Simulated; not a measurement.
**Two structures of Li: comparison of enthalpies under pressure**

At what pressure does Li change structure? The task is a comparison of enthalpies under pressure, for two structures of Li.

Program: the Python package of the program. Level of theory: DFT LDA, plane waves, PAW. These are calculated values, not measurements.

## Step 1: The system

Li Fm-3m: It takes space group Fm-3m (No. 225, cubic). The conventional cell has a = 4.404 Å, b = 4.404 Å, c = 4.404 Å, α = 90.00°, β = 90.00°, γ = 90.00°. Around Li (site symmetry m-3m) lie 12 Li at 3.11 Å.

Li Im-3m: The structure is cubic, space group Im-3m (No. 229). Conventional cell: a = 3.509 Å, b = 3.509 Å, c = 3.509 Å, α = 90.00°, β = 90.00°, γ = 90.00°. Around Li (site symmetry m-3m) lie 8 Li at 3.04 Å.

The script holds or builds the structure itself.

## Step 2: The code

File li.py:

```python
"""Enthalpies of two structures of Li under pressure."""

import warnings

import dft
import numpy as np

PHASES = {
    "Fm-3m": (
        [(0.0, 2.202, 2.202), (2.202, 0.0, 2.202), (2.202, 2.202, 0.0)],
        [
            ("Li", (0.0, 0.0, 0.0)),
        ],
    ),
    "Im-3m": (
        [(-1.75465, 1.75465, 1.75465), (1.75465, -1.75465, 1.75465), (1.75465, 1.75465, -1.75465)],
        [
            ("Li", (0.0, 0.0, 0.0)),
        ],
    ),
}


def build(vectors, sites):
    crystal = dft.Crystal(lattice=dft.Lattice.of(vectors))
    for symbol, position in sites:
        crystal = crystal.atom(symbol, position)
    return crystal


def compute(name, crystal, pressure=0.0):
    calc = (
        crystal.calculation()
        .functional(dft.Functional.LDA)
        .basis(500)
        .kpoints(spacing=0.14)
        .occupations("fermi_dirac", width=0.05)
    )
    calc = calc.relax(force_tolerance=0.01, cell=True, pressure=pressure)
    return calc.run()


def volume_per_atom(outcome):
    return abs(np.linalg.det(outcome.lattice.cell_ang)) / len(outcome.lattice.sites)


def main() -> None:
    warnings.simplefilter("ignore", dft.DeckWarning)

    phases = {name: build(*cell) for name, cell in PHASES.items()}

    # enthalpy per atom at each pressure
    pressures = [0, 5, 10, 20]
    enthalpy, volume = {name: [] for name in phases}, {name: [] for name in phases}
    for p in pressures:
        for name, crystal in phases.items():
            o = compute(name, crystal, pressure=p)
            volume[name].append(volume_per_atom(o))
            enthalpy[name].append(o.report["energy_sigma0_ev"] / len(o.lattice.sites) + p * volume[name][-1] / 160.21766)
    gap = np.array(enthalpy["Im-3m"]) - np.array(enthalpy["Fm-3m"])
    rows = [(p, va, vb, 1000 * d) for p, va, vb, d in zip(pressures, volume["Fm-3m"], volume["Im-3m"], gap)]
    print("| P (GPa) | V Fm-3m (A^3/atom) | V Im-3m (A^3/atom) | H(Im-3m) - H(Fm-3m) (meV/atom) |")
    print("| --- | --- | --- | --- |")
    for row in rows:
        print(f"| {row[0]:d} | {row[1]:.3f} | {row[2]:.3f} | {row[3]:+.1f} |")
    crossings = [p0 - g0 * (p1 - p0) / (g1 - g0) for p0, p1, g0, g1 in zip(pressures, pressures[1:], gap, gap[1:]) if g0 * g1 < 0]
    print("crossing near", [round(float(p), 1) for p in crossings], "GPa") if crossings else print("no crossing in this range")


if __name__ == "__main__":
    main()
```

## Step 3: The calls as engine input

The package turns the script's settings into the engine's input (first run):

```yaml
crystal:
  lattice:
    - [0.0, 2.202, 2.202]
    - [2.202, 0.0, 2.202]
    - [2.202, 2.202, 0.0]
  atoms:
    - { symbol: Li, position: [0.0, 0.0, 0.0] }
basis:
  ecutwfc: 500.0
kpoints:
  mp_grid:
    kspacing: 0.14
hamiltonian:
  xc: lda
scf:
  occupations:
    method: fermi_dirac
    width: 0.05
relax:
  f_tol: 0.01
  cell:
    p_target: 0.0
```

## Step 4: Running it

Launch:

```
python li.py
```

Log:

```text
| P (GPa) | V Fm-3m (A^3/atom) | V Im-3m (A^3/atom) | H(Im-3m) - H(Fm-3m) (meV/atom) |
| --- | --- | --- | --- |
| 0 | 18.914 | 19.043 | +4.8 |
| 5 | 15.077 | 15.151 | +7.7 |
| 10 | 13.183 | 13.249 | +9.9 |
| 20 | 11.054 | 11.108 | +13.7 |
no crossing in this range
```

Wall time 64 s (1 thread of Arm Neoverse V2, shared host); peak memory 0.4 GiB.

## Step 5: What each run gave

One row for each of the 8 runs:

```tsv
run	space group at the end	pressure asked (GPa)	energy from run 1 (meV/atom)	final volume (Å³/atom)	pressure (GPa)	SCF cycles in all	CPU time (s)
1	Fm-3m	0	0.00	18.91	0.01	18	6
2	Im-3m	0	4.84	19.04	-0.02	18	6.6
3	Fm-3m	5	50.74	15.08	5.01	24	7.1
4	Im-3m	5	56.08	15.15	5.02	24	8.1
5	Fm-3m	10	136.96	13.18	10.00	28	8.1
6	Im-3m	10	142.74	13.25	10.00	28	9.4
7	Fm-3m	20	329.36	11.05	20.02	28	8.6
8	Im-3m	20	336.23	11.11	20.03	28	9.8
```

Energies are extrapolated to zero smearing width, as in the script. 

Enthalpy H = E + pV of the second structure less the first:

```tsv
pressure (GPa)	ΔH (meV/atom)
0	4.8
5	7.7
10	9.9
20	13.7
```

## Step 6: How the relaxation of run 1 went

Step by step:

```
step  energy from step 1 (eV/cell)  largest force component (eV/Å)  pressure (GPa)  volume (Å³)
   1                        0.0000                          0.0000           -1.48        21.35
   2                       -0.0081                          0.0000           -0.93        20.29
   3                       -0.0122                          0.0000            0.17        18.72
   4                       -0.0123                          0.0000            0.01        18.91
   5                       -0.0123                          0.0000            0.01        18.91
```

Step 1 is the start. Step 5 repeats the geometry before it on a plane-wave basis chosen anew for that cell, so its energy need not be comparable with the rows above.

Lengths and angles in the start's conventional setting:

«Before» is this run's own start.

|  | before | after | change |
| --- | --- | --- | --- |
| a (Å) | 4.404 | 4.229 | -4.0 % |
| b (Å) | 4.404 | 4.229 | -4.0 % |
| c (Å) | 4.404 | 4.229 | -4.0 % |
| volume (Å³/atom) | 21.35 | 18.91 | -11.4 % |
| shortest distance (Å) | 3.114 | 2.991 | -4.0 % |
| space group (0.01 Å) | Fm-3m | Fm-3m | same |

The run keeps the 48 symmetry operations of the start, so it could not have lowered the symmetry.

## Step 7: How the relaxation of run 5 went

Step by step:

```csv
step,energy from step 1 (eV/cell),largest force component (eV/Å),pressure (GPa),volume (Å³)
1,0.0000,0.0000,-1.48,21.35
2,-0.0115,0.0000,0.46,18.38
3,0.0215,0.0000,3.86,15.70
4,0.1176,0.0000,9.61,13.30
5,0.1259,0.0000,10.06,13.16
6,0.1248,0.0000,10.00,13.18
7,0.1249,0.0000,10.00,13.18
```

Step 1 is the start. Step 7 repeats the geometry before it on a plane-wave basis chosen anew for that cell, so its energy need not be comparable with the rows above.

Lengths and angles in the start's conventional setting:

«Before» is this run's own start.

|  | before | after | change |
| --- | --- | --- | --- |
| a (Å) | 4.404 | 3.750 | -14.9 % |
| b (Å) | 4.404 | 3.750 | -14.9 % |
| c (Å) | 4.404 | 3.750 | -14.9 % |
| volume (Å³/atom) | 21.35 | 13.18 | -38.3 % |
| shortest distance (Å) | 3.114 | 2.652 | -14.9 % |
| space group (0.01 Å) | Fm-3m | Fm-3m | same |

The run keeps the 48 symmetry operations of the start, so it could not have lowered the symmetry.

Under a set pressure the enthalpy E + pV is minimised, so E itself may rise.

## Step 8: Summary of results

```
                  quantity              value
             runs compared                  8
crossing of the enthalpies  none in the range
```

**Reading.** The first structure (Fm-3m) stays lower over the whole range, and pressure widens its lead. In run 1, the volume shrank by 11.4 % over 3 moves, and the space group stayed Fm-3m. In run 5, the volume shrank by 38.3 % over 5 moves under the 10 GPa asked, and the space group stayed Fm-3m. Caveats:
- At a fixed pressure a relaxation lowers the enthalpy F + PV, while F alone can rise.
- Only these two structures are compared, at zero temperature and with their symmetry kept; either may be hypothetical, and another phase may be lower than both. Differences under 10 to 15 meV an atom lie within the error of mesh and functional.
